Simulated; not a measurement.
# BN: a listed cell, distorted in several ways, part 2 of 2

Aim: see how energy, forces, stress and gap of BN answer to further strains and shifts, swapped elements, other functionals. Nothing is relaxed unless a step says so.

DFT PBE, scalar-relativistic, plane waves, PAW. Earlier steps stand in the parts before.

### 7 A distortion of lower symmetry

Against the listed cell: strain xx, yy, zz, yz, xz, xy = -0.1, +1.3, -8.4, +2.2, +0.0, +0.0 %; atoms moved by 0.06 Å root mean square, at most 0.06 Å.

The input, input.yaml:

```yaml
crystal:
  lattice:
    - [0.0, 3.5871028863, 2.059410463]
    - [1.2505682127, 0.0465926226, 1.9842262195]
    - [1.2505682127, 3.5405102637, 0.0751842435]
  atoms:
    - { symbol: B, position: [-0.0055285642, 0.01127632, 0.98872368] }
    - { symbol: "N", position: [0.6722285542, 0.65542367, 0.34457633] }
basis:
  ecutwfc: 420
kpoints:
  mp_grid: { grid: [12, 12, 12] }
hamiltonian:
  xc: pbe
scf:
  occupations: { method: gaussian, width: 0.02 }
output:
  forces: true
  stress: true
  eigenvalues: true
  populations: true
```

The program printed, shortened:

```text
Warning: RAYON_NUM_THREADS=1 ignored (pool sized by the plan → 1); use --threads N
[...]
Pseudopotentials: kind: paw
Pseudopotential: B, paw, valence charge 3, recommended cutoff 420 eV (normal), B.paw
Pseudopotential: N, paw, valence charge 5, recommended cutoff 420 eV (normal), N.paw
Functional definition: PBE
[...]
Crystal: 2 atoms, lattice volume = 17.562 Å³
Basis set: ecut = 420 eV, 325 PW (Γ), exchange–correlation on 60×32×54 points (8 copies of the dense FFT grid, shifted against one another)
Bands: 8, of which v1, the nominal top of the filled ones, is band 4 counted from 1 (3 counted from 0)
Symmetry: 2 space group operations
Space group: Cm (ITA 8), of the structure as read, at distance tolerance 2.6e-5 Å
k-points: 476 of 1728 (time reversal used)
[...]
SCF iter   1: F=—  HF=-541.882212 eV  |F-HF|=—  |Δ(HF+E_count)|=         —  Δρ=3.95e-3  dr2=1.26e-3  ethr=1.77e-3  ⟨swp⟩=5.0  Hψ=26138  notcnv=0
[...]
SCF iter   6: F=-541.883601 eV  HF=-541.883601 eV  |F-HF|=1.72e-9  |Δ(HF+E_count)|=   6.39e-9  Δρ=4.51e-6  dr2=1.70e-9  ethr=5.94e-10  ⟨swp⟩=2.1  Hψ=13066  notcnv=0
[...]
SCF converged after 6 iterations
Free energy (F): -541.883601 eV
[...]
E sigma→0 (E₀):  -541.883601 eV
Fermi energy:    7.240128 eV
[...]
--- Forces (eV/Å), atoms counted from 1 ---
  atom   1  B     -0.00000000     1.38967620     1.17150600
  atom   2  N     -0.00000000    -1.38965759    -1.17152160
[...]
--- Stress (GPa, compression-positive) ---
       24.675221       0.000000       0.000000
        0.000000      -0.458007       1.014200
        0.000000       1.014282      93.065746
  P = ⅓ Tr σ = 39.0943 GPa (390.943 kbar)
--- Band table (eV; the first three rows and the last of 476) ---
  k-point 0: bands = ["-13.6363", "-0.2519", "3.5483", "4.2623", "9.4582", "17.0268", "17.8419", "19.4427"]
[...]
--- Löwdin populations: 2 sites ---
  site symbol       q [e]
     0      B      2.6049
     1      N      5.3313
  spilling = 0.007970 (of n_electrons = 8.000000)
```

Run time: 3.2 s. Hardware: 1 thread of an x86-64 CPU, shared host; peak memory 0.41 GiB.

Per atom:

| atom | Löwdin electrons |
| --- | --- |
| B1 | 2.60 |
| N2 | 5.33 |

### 8 A change within a subgroup

Against the listed cell: strain xx, yy, zz, yz, xz, xy = +4.6, +5.1, +4.4, +1.0, +0.0, +0.0 %; atoms moved by 0.03 Å root mean square, at most 0.03 Å.

The input, input.yaml:

```yaml
crystal:
  lattice:
    - [0.0, 3.6958670066, 2.2957025855]
    - [1.3091320787, 0.0216609124, 2.2607494272]
    - [1.3091320787, 3.6742060942, 0.0349531583]
  atoms:
    - { symbol: B, position: [-0.0073798894, -0.0062526826, 1.0062526826] }
    - { symbol: "N", position: [0.6740798794, 0.6729526726, 0.3270473274] }
basis:
  ecutwfc: 420
kpoints:
  mp_grid: { grid: [12, 12, 12] }
hamiltonian:
  xc: pbe
scf:
  occupations: { method: gaussian, width: 0.02 }
output:
  forces: true
  stress: true
  eigenvalues: true
```

The program printed, shortened:

```text
Warning: RAYON_NUM_THREADS=1 ignored (pool sized by the plan → 1); use --threads N
[...]
[... 4 set-up lines as earlier in the session ...]
[...]
Crystal: 2 atoms, lattice volume = 21.747 Å³
Basis set: ecut = 420 eV, 435 PW (Γ), exchange–correlation on 60×36×54 points (8 copies of the dense FFT grid, shifted against one another)
Bands: 8, of which v1, the nominal top of the filled ones, is band 4 counted from 1 (3 counted from 0)
[... 1 set-up line as earlier in the session ...]
Space group: Cm (ITA 8), of the structure as read, at distance tolerance 2.8e-5 Å
k-points: 476 of 1728 (time reversal used)
[...]
SCF iter   1: F=—  HF=-542.181848 eV  |F-HF|=—  |Δ(HF+E_count)|=         —  Δρ=3.31e-3  dr2=1.36e-3  ethr=1.77e-3  ⟨swp⟩=4.8  Hψ=25798  notcnv=0
[...]
SCF iter   6: F=-542.182669 eV  HF=-542.182669 eV  |F-HF|=2.75e-9  |Δ(HF+E_count)|=   1.98e-7  Δρ=3.07e-6  dr2=1.04e-9  ethr=3.97e-10  ⟨swp⟩=2.2  Hψ=13404  notcnv=0
[...]
SCF converged after 6 iterations
Free energy (F): -542.182669 eV
[...]
E sigma→0 (E₀):  -542.182669 eV
Fermi energy:    4.801057 eV
[...]
--- Forces (eV/Å), atoms counted from 1 ---
  atom   1  B      0.00000000     0.12523245     1.95891968
  atom   2  N      0.00000000    -0.12518261    -1.95892776
[...]
--- Stress (GPa, compression-positive) ---
      -33.340025      -0.000000       0.000000
       -0.000000       0.882377      -0.360628
        0.000000      -0.360617     -27.855021
  P = ⅓ Tr σ = -20.1042 GPa (-201.042 kbar)
--- Band table (eV; the first three rows and the last of 476) ---
  k-point 0: bands = ["-13.9339", "-0.8684", "0.9719", "2.2350", "7.7643", "12.7874", "14.3752", "14.5969"]
[...]
```

It took 2.8 s on 1 thread of an x86-64 CPU, shared host; peak memory 0.44 GiB.

Sizes of the forces (eV/Å): B1 1.96, N2 1.96.

### 9 One element swapped, cell strained: N → As, first probe

The change: As takes all sites of N, and lengths are scaled by 1.186 as a first guess of the size; strain xx, yy, zz, yz, xz, xy = -2.4, -2.4, -2.4, +0.0, +0.0, +0.0 %.

The input, input.yaml:

```yaml
crystal:
  lattice:
    - [0.0, 4.0436357209, 2.505891982]
    - [1.4479790998, 0.0, 2.505891982]
    - [1.4479790998, 4.0436357209, 0.0]
  atoms:
    - { symbol: B, position: [4.865e-05, 4.865e-05, 0.99995135] }
    - { symbol: As, position: [0.66665134, 0.66665134, 0.33334866] }
basis:
  ecutwfc: 420
kpoints:
  mp_grid: { grid: [8, 8, 8] }
hamiltonian:
  xc: pbe
scf:
  occupations: { method: gaussian, width: 0.1 }
output:
  forces: true
  stress: true
  eigenvalues: true
```

The program printed, shortened:

```text
Warning: RAYON_NUM_THREADS=1 ignored (pool sized by the plan → 1); use --threads N
[...]
[... 4 set-up lines as earlier in the session ...]
[...]
Crystal: 2 atoms, lattice volume = 29.344 Å³
Basis set: ecut = 420 eV, 561 PW (Γ), exchange–correlation on 64×40×60 points (8 copies of the dense FFT grid, shifted against one another)
Bands: 13, of which v1, the nominal top of the filled ones, is band 9 counted from 1 (8 counted from 0)
[... 1 set-up line as earlier in the session ...]
Space group: Fmm2 (ITA 42), of the structure as read, at distance tolerance 3.1e-5 Å
k-points: 95 of 512 (time reversal used)
[...]
SCF iter   1: F=—  HF=-5008.087318 eV  |F-HF|=—  |Δ(HF+E_count)|=         —  Δρ=5.44e-3  dr2=1.19e-2  ethr=1.77e-3  ⟨swp⟩=5.0  Hψ=7020  notcnv=0
[...]
SCF iter   6: F=-5008.084325 eV  HF=-5008.084325 eV  |F-HF|=5.27e-9  |Δ(HF+E_count)|=   1.71e-7  Δρ=4.17e-6  dr2=3.23e-9  ethr=5.44e-10  ⟨swp⟩=6.0  Hψ=5955  notcnv=0
[...]
SCF converged after 6 iterations
Free energy (F): -5008.084325 eV
[...]
E sigma→0 (E₀):  -5008.084325 eV
Entropy (-TS):   -0.000001 eV (-0.000 meV/atom)
Fermi energy:    9.642454 eV
[...]
--- Forces (eV/Å), atoms counted from 1 ---
  atom   1  B      0.00000000     0.00000000     0.05847164
  atom   2  As     0.00000000     0.00000000    -0.05846868
[...]
--- Stress (GPa, compression-positive) ---
      129.885518       0.000000       0.000000
        0.000000       0.650805       0.000000
        0.000000       0.000000     130.417504
  P = ⅓ Tr σ = 86.9846 GPa (869.846 kbar)
--- Band table (eV; the first three rows and the last of 95) ---
  k-point 0: bands = ["-26.2489", "-26.2359", "-26.2359", "-26.1286", "-26.1282", "-7.2760", "3.9310", "8.6825", "8.6972", "11.6262", "16.3228", "16.3875", "20.0883"]
[...]
```

It took 1.3 s on 1 thread of an x86-64 CPU, shared host; peak memory 0.38 GiB.

### 10 Substitution of an element, cell strained: N → As

Edit input.yaml of step 9 so:

```diff
@@ -11,3 +11,3 @@
 kpoints:
-  mp_grid: { grid: [8, 8, 8] }
+  mp_grid: { grid: [14, 14, 14] }
 hamiltonian:
@@ -15,3 +15,3 @@
 scf:
-  occupations: { method: gaussian, width: 0.1 }
+  occupations: { method: gaussian, width: 0.02 }
 output:
```

The program printed, shortened:

```text
Warning: RAYON_NUM_THREADS=1 ignored (pool sized by the plan → 1); use --threads N
[...]
[... 4 set-up lines as earlier in the session ...]
[...]
Crystal: 2 atoms, lattice volume = 29.344 Å³
Basis set: ecut = 420 eV, 561 PW (Γ), exchange–correlation on 64×40×60 points (8 copies of the dense FFT grid, shifted against one another)
Bands: 13, of which v1, the nominal top of the filled ones, is band 9 counted from 1 (8 counted from 0)
[... 2 set-up lines as earlier in the session ...]
k-points: 428 of 2744 (time reversal used)
[...]
SCF iter   1: F=—  HF=-5008.088277 eV  |F-HF|=—  |Δ(HF+E_count)|=         —  Δρ=5.40e-3  dr2=1.18e-2  ethr=1.77e-3  ⟨swp⟩=5.8  Hψ=34242  notcnv=0
[...]
SCF iter   6: F=-5008.085347 eV  HF=-5008.085347 eV  |F-HF|=5.20e-9  |Δ(HF+E_count)|=   1.71e-7  Δρ=4.12e-6  dr2=3.30e-9  ethr=5.56e-10  ⟨swp⟩=5.7  Hψ=26376  notcnv=0
[...]
SCF converged after 6 iterations
Free energy (F): -5008.085347 eV
[...]
E sigma→0 (E₀):  -5008.085347 eV
Fermi energy:    9.801444 eV
[...]
--- Forces (eV/Å), atoms counted from 1 ---
  atom   1  B      0.00000000     0.00000000     0.04623910
  atom   2  As     0.00000000     0.00000000    -0.04623557
[...]
--- Stress (GPa, compression-positive) ---
      129.923104       0.000000       0.000000
        0.000000       0.727928       0.000000
        0.000000       0.000000     130.323201
  P = ⅓ Tr σ = 86.9914 GPa (869.914 kbar)
--- Band table (eV; the first three rows and the last of 428) ---
  k-point 0: bands = ["-26.2478", "-26.2351", "-26.2351", "-26.1275", "-26.1272", "-7.2759", "3.9309", "8.6825", "8.6964", "11.6266", "16.3228", "16.3881", "20.0881"]
[...]
```

Wall time 5.5 s (1 thread of an x86-64 CPU, shared host); peak memory 0.53 GiB.

### 11 All points side by side

The summary covers parts 1 to 2.

```
step                                               case  energy (meV/atom)  pressure (GPa)  largest force (eV/Å)  gap on the mesh (eV)
   3         one element swapped, cell strained: N → As                n/a            59.4                  0.02                  0.32
   4                functional and cell changed: r2SCAN                n/a            18.3                  0.01                  4.37
   6         one element swapped, cell strained: B → Ga                n/a            80.1                  0.04                  1.82
   7                     a distortion of lower symmetry               +0.0            39.1                  1.82                  4.44
   8                         a change within a subgroup             -149.5           -20.1                  1.96                  3.43
  10  substitution of an element, cell strained: N → As                n/a            87.0                  0.05                  0.16
```

Energies are counted from step 7, with the smearing taken to zero. Other atoms or functionals have another zero of energy (n/a). 

Among the distorted cells of the listed formula and level the largest force, 1.96 eV/Å, comes in step 8, shared by 2 atoms. Among the distorted cells of the listed formula and level the gap runs from 3.43 eV to 4.44 eV.

These are semilocal Kohn-Sham gaps, which aren't the measured quantity. Such gaps usually fall short of the measured ones.
